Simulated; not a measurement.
# AlNi2: energy landscapes

The task, for AlNi2: slide the crystal rigidly across a (0 0 1) plane and open the crystal across a (0 0 1) plane.

Method: DFT PBEsol, scalar-relativistic, plane waves, PAW.

2 further runs of the same task are left out: 2 set aside as unsound or not needed.

## 1. The structure to begin with

The structure is trigonal, space group P-3m1 (No. 164). Conventional cell: a = 3.975 Å, b = 3.975 Å, c = 4.906 Å, α = 90.00°, β = 90.00°, γ = 120.00°. Around Al (site symmetry 3m) lie 8 Ni at 2.37 to 2.48 Å. Ni (site symmetry 3m) is surrounded by 5 Al at 2.37 to 2.48 Å and 3 Ni at 2.47 Å. Ni (site symmetry -3m) is surrounded by 8 Ni at 2.45 to 2.47 Å and 6 Al at 2.75 Å. Around Ni (site symmetry -3m) lie 8 Ni at 2.45 to 2.76 Å and 6 Al at 2.48 Å.

Coordinates:

```cif
data_structure
_symmetry_space_group_name_H-M 'P 1'
_symmetry_Int_Tables_number 1
_cell_length_a 3.9749
_cell_length_b 3.9749
_cell_length_c 9.8121
_cell_angle_alpha 90.000
_cell_angle_beta 90.000
_cell_angle_gamma 60.000
_cell_volume 134.26
loop_
_atom_site_label
_atom_site_type_symbol
_atom_site_fract_x
_atom_site_fract_y
_atom_site_fract_z
_atom_site_occupancy
Al1 Al 0.66667 0.66667 0.09629 1
Al2 Al 0.66667 0.66667 0.59629 1
Al3 Al 0.33333 0.33333 0.40371 1
Al4 Al 0.33333 0.33333 0.90371 1
Ni1 Ni 0.66667 0.66667 0.34377 1
Ni2 Ni 0.66667 0.66667 0.84377 1
Ni3 Ni 0.33333 0.33333 0.15623 1
Ni4 Ni 0.33333 0.33333 0.65623 1
Ni5 Ni 0.00000 0.00000 0.25000 1
Ni6 Ni 0.00000 0.00000 0.75000 1
Ni7 Ni 0.00000 0.00000 0.50000 1
Ni8 Ni 0.00000 0.00000 0.00000 1
```

It goes back to an entry of the Materials Project, which need not be the stable form.

It is built from the cell relaxed beforehand with the same method (11.19 Å³/atom).

## 2. Zero of the scan

Input file input.yaml:

```yaml
crystal:
  lattice:
    - [-1.9874494768, -3.4423634712, 0.0]
    - [1.9874494768, -3.4423634712, 0.0]
    - [0.0, 0.0, 9.812088858]
  atoms:
    - { symbol: Al, position: [0.6666666667, 0.6666666667, 0.0962894317] }
    - { symbol: Al, position: [0.6666666667, 0.6666666667, 0.5962894317] }
    - { symbol: Al, position: [0.3333333333, 0.3333333333, 0.4037105683] }
    - { symbol: Al, position: [0.3333333333, 0.3333333333, 0.9037105683] }
    - { symbol: Ni, position: [0.6666666667, 0.6666666667, 0.3437686339] }
    - { symbol: Ni, position: [0.6666666667, 0.6666666667, 0.8437686339] }
    - { symbol: Ni, position: [0.3333333333, 0.3333333333, 0.1562313661] }
    - { symbol: Ni, position: [0.3333333333, 0.3333333333, 0.6562313661] }
    - { symbol: Ni, position: [0.0, 1.0, 0.25] }
    - { symbol: Ni, position: [0.0, 1.0, 0.75] }
    - { symbol: Ni, position: [0.0, 0.0, 0.5] }
    - { symbol: Ni, position: [0.0, 0.0, 0.0] }
basis:
  ecutwfc: 420
kpoints:
  mp_grid: { grid: [14, 14, 5] }
hamiltonian:
  xc: pbesol
scf:
  occupations: { method: gaussian, width: 0.15 }
output:
  forces: true
  stress: true
  eigenvalues: true
  write_density: true
  write_potential: true
  elf: true
  volumetric_format: npy
```

Launch:

```
$ dft run input.yaml --threads 2 --pin off --max-ram 5120MiB --backend cpu --events-out ev --progress --plain --runs-dir out
```

Log, cut to the lines that bear on the results:

```text
Warning: RAYON_NUM_THREADS=2 ignored (pool sized by the plan → 2); use --threads N
[...]
Pseudopotentials: kind: paw
Pseudopotential: Al, paw, valence charge 3, recommended cutoff 420 eV (normal), Al.paw
Pseudopotential: Ni, paw, valence charge 18, recommended cutoff 420 eV (normal), Ni.paw
Functional definition: PBEsol
[...]
Crystal: 12 atoms, lattice volume = 134.259 Å³
Basis set: ecut = 420 eV, 2649 PW (Γ), exchange–correlation on 54×54×144 points (8 copies of the dense FFT grid, shifted against one another)
Bands: 94, of which v1, the nominal top of the filled ones, is band 78 counted from 1 (77 counted from 0)
Symmetry: 24 space group operations
Space group: P-3m1 (ITA 164), of the structure as read, at distance tolerance 5.1e-5 Å
k-points: 104 of 980
[...]
SCF iter   1: F=—  HF=-48544.162307 eV  |F-HF|=—  |Δ(HF+E_count)|=         —  Δρ=2.49e-2  dr2=5.22e-1  ethr=1.77e-3  ⟨swp⟩=5.2  Hψ=35765  notcnv=0  defer=84
[...]
SCF iter   8: F=-48544.090840 eV  HF=-48544.090840 eV  |F-HF|=1.29e-8  |Δ(HF+E_count)|=   6.86e-8  Δρ=2.84e-6  dr2=1.31e-8  ethr=6.41e-11  ⟨swp⟩=12.8  Hψ=70300  notcnv=0
[...]
SCF converged after 8 iterations
Free energy (F): -48544.090840 eV
[...]
E sigma→0 (E₀):  -48544.054007 eV
Entropy (-TS):   -0.073666 eV (-6.139 meV/atom)
Fermi energy:    15.607682 eV
[...]
--- Forces (eV/Å), atoms counted from 1 ---
  atom   1  Al     0.00000000     0.00000000    -0.00061504
  atom   2  Al     0.00000000     0.00000000    -0.00061504
  atom   3  Al     0.00000000    -0.00000000     0.00061504
  atom   4  Al     0.00000000    -0.00000000     0.00061504
  atom   5  Ni     0.00000000     0.00000000    -0.00890694
  atom   6  Ni     0.00000000     0.00000000    -0.00890694
  atom   7  Ni    -0.00000000     0.00000000     0.00890694
  atom   8  Ni    -0.00000000     0.00000000     0.00890694
[...]
--- Stress (GPa, compression-positive) ---
        0.078961      -0.000000       0.000000
        0.000000       0.078961       0.000000
        0.000000       0.000000      -0.053566
  P = ⅓ Tr σ = 0.0348 GPa (0.348 kbar)
--- Band table (eV; the first three rows and the last of 104) ---
[...]
```

Wall time 46 s (2 threads of Arm Neoverse V2, shared host); peak memory 1.1 GiB.

Density in a lattice plane of the grid's cell (edges 3.97 and 9.81 Å, at 0.333 of the third edge), which holds Al and Ni.

Ten even steps from ' ' (0.07 e/Å³) to '@' (42.86 e/Å³):
```
                    
                    
                    
                    
                    
      ::..          
    ..@@**          
      ..            
                    
                    
                    
                    
                    
                    
                    
      ::..          
    ..@@**          
      ..            
                    
                    
```
Columns run along the first of these edges and rows up along the second, over one cell in 10 and 20 even steps from the bottom left corner. Atoms in the plane (fractional): Al at (0.33, 0.40), Al at (0.33, 0.90), Ni at (0.33, 0.16), Ni at (0.33, 0.66).

ELF in the same plane.

Ten even steps from '0' (0.04) to '9' (0.64):
```
5720047544
6701027544
5740167433
4677765333
3423334333
4236523444
5249833666
6334424777
5543345555
4677776433
5720047544
6701027544
5740167433
4677765333
3423334333
4236523444
5249833666
6334424777
5543345555
4677776433
```
Columns run along the first of these edges and rows up along the second, over one cell in 10 and 20 even steps from the bottom left corner. Atoms in the plane (fractional): Al at (0.33, 0.40), Al at (0.33, 0.90), Ni at (0.33, 0.16), Ni at (0.33, 0.66).

Both are smooth fields of the valence electrons: close to the nuclei they are not physical.

The highest ELF values outside the cores: 0.53 on the Al–Ni line, 1.0 Å from Al; 0.52 in the shell around Al, 1.0 Å from Al.

The cell is repeated 2 times, 12 atoms in all. The reference gives a free energy of -48544.0908 eV, pressure 0.03 GPa, largest force 0.009 eV/Å and gap on the mesh none (metal).

## 3. Next: sliding across a plane

The cut lies on the cell's a–b face, a (0 0 1) plane of area 13.68 Å², between layers 0.94 Å apart (Ni below, Al above); the cell is 9.8 Å thick. Vector c is tilted by f times 1·a + 0·b (length 3.975 Å) with the atoms' Cartesian places fixed: one unrelaxed fault per cell.

## 4. Point f = 0.200

Input file input.yaml:

```yaml
crystal:
  lattice:
    - [-1.9874494768, -3.4423634712, 0.0]
    - [1.9874494768, -3.4423634712, 0.0]
    - [-0.3974898954, -0.6884726942, 9.812088858]
  atoms:
    - { symbol: Al, position: [0.6570387803, 0.6666666667, 0.0481394317] }
    - { symbol: Al, position: [0.5570387803, 0.6666666667, 0.5481394317] }
    - { symbol: Al, position: [0.2622212197, 0.3333333333, 0.3555605683] }
    - { symbol: Al, position: [0.1622212197, 0.3333333333, 0.8555605683] }
    - { symbol: Ni, position: [0.6075429399, 0.6666666667, 0.2956186339] }
    - { symbol: Ni, position: [0.5075429399, 0.6666666667, 0.7956186339] }
    - { symbol: Ni, position: [0.3117170601, 0.3333333333, 0.1080813661] }
    - { symbol: Ni, position: [0.2117170601, 0.3333333333, 0.6080813661] }
    - { symbol: Ni, position: [-0.04037, 1.0, 0.20185] }
    - { symbol: Ni, position: [-0.14037, 1.0, 0.70185] }
    - { symbol: Ni, position: [-0.09037, 0.0, 0.45185] }
    - { symbol: Ni, position: [-0.19037, 0.0, 0.95185] }
basis:
  ecutwfc: 420
kpoints:
  mp_grid: { grid: [14, 14, 5] }
hamiltonian:
  xc: pbesol
scf:
  occupations: { method: gaussian, width: 0.15 }
output:
  forces: true
  stress: true
  eigenvalues: true
```

Launch:

```
$ dft run input.yaml --threads 2 --pin off --max-ram 5120MiB --backend cpu --events-out ev --progress --plain --runs-dir out
```

Log, cut to the lines that bear on the results:

```text
Warning: RAYON_NUM_THREADS=2 ignored (pool sized by the plan → 2); use --threads N
[...]
Pseudopotentials: kind: paw
Pseudopotential: Al, paw, valence charge 3, recommended cutoff 420 eV (normal), Al.paw
Pseudopotential: Ni, paw, valence charge 18, recommended cutoff 420 eV (normal), Ni.paw
Functional definition: PBEsol
[...]
Crystal: 12 atoms, lattice volume = 134.259 Å³
Basis set: ecut = 420 eV, 2647 PW (Γ), exchange–correlation on 54×54×144 points (8 copies of the dense FFT grid, shifted against one another)
Bands: 94, of which v1, the nominal top of the filled ones, is band 78 counted from 1 (77 counted from 0)
Symmetry: 1 space group operations
Space group: P1 (ITA 1), of the structure as read, at distance tolerance 5.1e-5 Å
k-points: 492 of 980 (time reversal used)
[...]
SCF converged after 9 iterations
Free energy (F): -48542.255693 eV
[...]
E sigma→0 (E₀):  -48542.217483 eV
Entropy (-TS):   -0.076421 eV (-6.368 meV/atom)
Fermi energy:    15.596321 eV
[...]
--- Forces (eV/Å), atoms counted from 1 ---
  atom   1  Al    -0.30464769     5.64847196     3.41995846
  atom   2  Al     0.00459101    -0.00314759     0.02896217
  atom   3  Al    -0.00548441    -0.00566379    -0.05534996
  atom   4  Al    -0.77398275    -0.51091835    -0.51716057
  atom   5  Ni    -0.00468635     0.01054096     0.00386341
  atom   6  Ni    -0.06893523    -0.06053763     0.23588422
  atom   7  Ni     1.16944334     0.27155299     0.94540223
  atom   8  Ni    -0.01171271     0.01514007     0.00779445
[...]
--- Stress (GPa, compression-positive) ---
        2.352004      -1.819813       2.743148
       -1.819813      10.861427       7.885406
        2.743148       7.885406       3.649743
  P = ⅓ Tr σ = 5.6211 GPa (56.211 kbar)
--- Band table (eV; the first three rows and the last of 492) ---
[...]
```

It took 5.2 min on 2 threads of Arm Neoverse V2, shared host; peak memory 3.8 GiB.

## 5. f = 0.400

Input file input.yaml:

```yaml
crystal:
  lattice:
    - [-1.9874494768, -3.4423634712, 0.0]
    - [1.9874494768, -3.4423634712, 0.0]
    - [-0.7949797907, -1.3769453885, 9.812088858]
  atoms:
    - { symbol: Al, position: [0.647410894, 0.6666666667, 0.0481394317] }
    - { symbol: Al, position: [0.447410894, 0.6666666667, 0.5481394317] }
    - { symbol: Al, position: [0.191109106, 0.3333333333, 0.3555605683] }
    - { symbol: Al, position: [-0.008890894, 0.3333333333, 0.8555605683] }
    - { symbol: Ni, position: [0.5484192131, 0.6666666667, 0.2956186339] }
    - { symbol: Ni, position: [0.3484192131, 0.6666666667, 0.7956186339] }
    - { symbol: Ni, position: [0.2901007869, 0.3333333333, 0.1080813661] }
    - { symbol: Ni, position: [0.0901007869, 0.3333333333, 0.6080813661] }
    - { symbol: Ni, position: [-0.08074, 1.0, 0.20185] }
    - { symbol: Ni, position: [-0.28074, 1.0, 0.70185] }
    - { symbol: Ni, position: [-0.18074, 0.0, 0.45185] }
    - { symbol: Ni, position: [-0.38074, 0.0, 0.95185] }
basis:
  ecutwfc: 420
kpoints:
  mp_grid: { grid: [14, 14, 5] }
hamiltonian:
  xc: pbesol
scf:
  occupations: { method: gaussian, width: 0.15 }
output:
  forces: true
  stress: true
  eigenvalues: true
```

Launch:

```
$ dft run input.yaml --threads 2 --pin off --max-ram 5120MiB --backend cpu --events-out ev --progress --plain --runs-dir out
```

Log, cut to the lines that bear on the results:

```text
Warning: RAYON_NUM_THREADS=2 ignored (pool sized by the plan → 2); use --threads N
[...]
Pseudopotentials: kind: paw
Pseudopotential: Al, paw, valence charge 3, recommended cutoff 420 eV (normal), Al.paw
Pseudopotential: Ni, paw, valence charge 18, recommended cutoff 420 eV (normal), Ni.paw
Functional definition: PBEsol
[...]
Crystal: 12 atoms, lattice volume = 134.259 Å³
Basis set: ecut = 420 eV, 2653 PW (Γ), exchange–correlation on 54×54×144 points (8 copies of the dense FFT grid, shifted against one another)
Bands: 94, of which v1, the nominal top of the filled ones, is band 78 counted from 1 (77 counted from 0)
Symmetry: 1 space group operations
Space group: P1 (ITA 1), of the structure as read, at distance tolerance 5.1e-5 Å
k-points: 492 of 980 (time reversal used)
[...]
SCF converged after 10 iterations
Free energy (F): -48535.233592 eV
[...]
E sigma→0 (E₀):  -48535.196052 eV
Entropy (-TS):   -0.075080 eV (-6.257 meV/atom)
Fermi energy:    15.579300 eV
[...]
--- Forces (eV/Å), atoms counted from 1 ---
  atom   1  Al   -10.33361854    14.23876836    17.34327020
  atom   2  Al     0.00178663     0.00361792     0.12930581
  atom   3  Al    -0.00743077    -0.00403968    -0.04702882
  atom   4  Al    -1.79515239     0.05537263    -2.56484054
  atom   5  Ni     0.04308830    -0.01144728     0.04004302
  atom   6  Ni     0.00046987    -0.17483276     0.29756702
  atom   7  Ni     3.60913213    -0.34879345     4.40927147
  atom   8  Ni    -0.02003929     0.00955100     0.00101555
[...]
--- Stress (GPa, compression-positive) ---
       19.331740     -15.293996      -2.734892
      -15.293995      16.129037      15.723347
       -2.734890      15.723345      26.879101
  P = ⅓ Tr σ = 20.7800 GPa (207.800 kbar)
--- Band table (eV; the first three rows and the last of 492) ---
[...]
```

Run time: 5.8 min. Hardware: 2 threads of Arm Neoverse V2, shared host; peak memory 3.8 GiB.

(Part 1 of 2 ends here.)
